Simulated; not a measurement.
**Co3Ir: the effect of functional**

Co3Ir:

```
Ir Co
1.0
     2.60879    0.00000    0.00000
    -1.30439    2.25928    0.00000
     0.00000    0.00000    8.12681
Ir Co
1 3
Direct
  0.00000 0.00000 0.50000
  0.66667 0.33333 0.23838
  0.66667 0.33333 0.76162
  0.00000 0.00000 0.00000
```

The cell comes from a database or a generator and needn't be the stable form of this composition.

Alike in all runs:

| Quantity | Value |
| --- | --- |
| Program | unnamed code |
| Task | band structure |
| Potentials or basis | all-electron LAPW, scalar-relativistic |
| Cutoff | 295 eV |
| Density cutoff | 1180 eV |
| Basis error allowed | 0.002 eV/atom |
| k mesh | 12 × 12 × 4 |
| Occupations | fermi-dirac, width 0.05 eV |
| Spin | collinear spin, ferromagnetic start |
| Starting moments | [0.6, 2.0, 2.0, 2.0] μB |

Q: One run gave: pressure -0.9 GPa; moment 6.01 μB; largest force 0.05 eV/Å. Which functional did it use?
A. PBEsol
B. r2SCAN
C. LDA

A: B.

```tsv
functional	pressure (GPa)	moment (μB)	largest force (eV/Å)
PBEsol	-7.4	5.18	0.04
LDA	-15.5	4.85	0.04
r2SCAN	-0.9	6.01	0.05
```

Not every run made on this cell is shown here.

Wall times with 4 atoms in the input: PBEsol band structure, 96 s; LDA band structure, 1.8 min; r2SCAN band structure, 2.6 min. They ran on 4 threads of Intel Xeon Platinum 8259CL (Skylake/Cascade Lake). The times give a sense of scale, and aren't a controlled comparison. The hosts were shared with other jobs. The program was a development build.
